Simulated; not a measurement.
# Ga2O3: energy landscapes, part 3 of 4

The task, for Ga2O3: break the symmetry and see whether a relaxation comes back.

DFT LDA, scalar-relativistic, plane waves, PAW. Earlier steps stand in the parts before.

## (6) The disturbance

All atoms moved at random, sigma 0.02 Å a component. Displacements in the unstrained cell, with the mean shift removed:

```tsv
atom	ux (Å)	uy (Å)	uz (Å)
Ga1	-0.001	-0.037	-0.038
Ga2	0.007	-0.003	-0.013
Ga3	-0.003	0.006	0.011
Ga4	-0.034	0.004	0.001
O5	0.027	-0.006	0.004
O6	-0.014	0.023	0.020
O7	0.001	0.025	-0.011
O8	-0.002	-0.038	0.006
O9	0.012	0.016	-0.011
O10	0.007	0.010	0.031
```

## (7) Single point of the disturbed structure

input.yaml reads:

```yaml
crystal:
  lattice:
    - [1.3813981015, -4.5912702281, 0.0]
    - [1.3813981015, 4.5912702281, 0.0]
    - [0.0, 0.0, 7.0518798366]
  atoms:
    - { symbol: Ga, position: [0.2523131224, 0.74694389, 0.7446352033] }
    - { symbol: Ga, position: [0.7542323001, 0.2509807599, 0.2482225421] }
    - { symbol: Ga, position: [-0.0016806998, -0.0004775345, 0.0015087088] }
    - { symbol: Ga, position: [-0.0125943591, -0.0116830637, 0.5001682985] }
    - { symbol: O, position: [0.3719314458, 0.6478358994, 0.426507823] }
    - { symbol: O, position: [0.6309520469, 0.3587914877, 0.5768450638] }
    - { symbol: O, position: [0.6362872514, 0.3644289006, 0.9243810437] }
    - { symbol: O, position: [0.3647889658, 0.6337572384, 0.0748916466] }
    - { symbol: O, position: [0.10701516, 0.9014281359, 0.248377775] }
    - { symbol: O, position: [0.8967547664, 0.1079942863, 0.7544618951] }
basis:
  ecutwfc: 420
kpoints:
  mp_grid: { grid: [8, 8, 4] }
hamiltonian:
  xc: lda
scf:
  occupations: { method: gaussian, width: 0.05 }
output:
  forces: true
  stress: true
  eigenvalues: true
  write_density: true
  write_potential: true
  elf: true
  volumetric_format: npy
```

Command:

```console
$ dft run input.yaml --threads 2 --pin off --max-ram 5120MiB --backend cpu --events-out ev --progress --plain --runs-dir out
```

The program printed, shortened:

```text
Warning: RAYON_NUM_THREADS=2 ignored (pool sized by the plan → 2); use --threads N
[...]
Pseudopotentials: kind: paw
Pseudopotential: Ga, paw, valence charge 13, recommended cutoff 420 eV (normal), Ga.paw
Pseudopotential: O, paw, valence charge 6, recommended cutoff 420 eV (normal), O.paw
Functional definition: SPW92
[...]
Crystal: 10 atoms, lattice volume = 89.451 Å³
Basis set: ecut = 420 eV, 1737 PW (Γ)
[...]
  atom   5  O     -0.29152893     0.33159526     0.13579034
  atom   6  O     -0.06907146    -0.19743784    -0.31471481
  atom   7  O      0.02096214    -0.36551154     0.13551238
  atom   8  O     -0.03916996     0.73055260     0.37561611
[...]
--- Stress (GPa, compression-positive) ---
        1.420648      -0.243372       0.922000
       -0.243372       1.145748      -0.825152
        0.922000      -0.825152       1.059152
  P = ⅓ Tr σ = 1.2085 GPa (12.085 kbar)
--- Band table (eV; the first three rows and the last of 132) ---
[...]
```

Run time: 42 s. Hardware: 2 threads of Intel Xeon at 2.70GHz, shared host; peak memory 0.69 GiB.

Density in a lattice plane of the grid's cell (edges 4.79 and 4.79 Å, at 0.248 of the third edge), which holds Ga and O.

Ten even steps from ' ' (0.05 e/Å³) to '@' (51.59 e/Å³):
```
      ......                                    
  ........                                      
  ......                                        
....                                            
                                                
                                                
                                                
                                                
                                                
                                                
                                                
                                        ......  
                                    ..--==::..  
                                  ..++##++..    
                                ..++@@**::      
                              ..==##++..        
                              ::==--..          
                            ......              
                                                
        ....                                    
```
Columns run along the first of these edges and rows up along the second, over one cell in 24 and 20 even steps from the bottom left corner. Atoms in the plane (fractional): Ga at (0.75, 0.25), O at (0.11, 0.90).

ELF in the same plane.

Values, 12 rows by 12 columns:
```
0.81 0.41 0.46 0.81 0.34 0.16 0.16 0.13 0.11 0.05 0.05 0.52
0.61 0.48 0.79 0.44 0.12 0.12 0.12 0.10 0.06 0.04 0.36 0.80
0.75 0.81 0.44 0.12 0.10 0.10 0.08 0.06 0.03 0.16 0.72 0.79
0.76 0.33 0.12 0.10 0.09 0.07 0.05 0.03 0.05 0.47 0.78 0.83
0.22 0.16 0.12 0.10 0.07 0.05 0.03 0.02 0.15 0.52 0.70 0.48
0.15 0.17 0.12 0.08 0.05 0.03 0.02 0.03 0.15 0.32 0.24 0.17
0.15 0.13 0.10 0.06 0.03 0.02 0.04 0.05 0.13 0.19 0.07 0.04
0.17 0.11 0.06 0.03 0.06 0.18 0.17 0.14 0.18 0.02 0.02 0.06
0.11 0.05 0.04 0.18 0.51 0.57 0.35 0.19 0.03 0.37 0.01 0.17
0.04 0.05 0.38 0.73 0.79 0.73 0.25 0.08 0.01 0.02 0.16 0.10
0.07 0.53 0.80 0.78 0.83 0.51 0.18 0.05 0.06 0.18 0.11 0.04
0.58 0.81 0.58 0.73 0.77 0.22 0.15 0.15 0.17 0.11 0.04 0.07
```
Columns run along the first of these edges and rows up along the second, over one cell in 12 and 12 even steps from the bottom left corner. Atoms in the plane (fractional): Ga at (0.75, 0.25), O at (0.11, 0.90).

Both are smooth fields of the valence electrons: close to the nuclei they are not physical.

Maxima of ELF outside the ion cores: 0.87 in the shell around O, 0.6 Å from O; 0.84 on the O–Ga line, 0.7 Å from O.

(Part 3 of 4 ends here.)
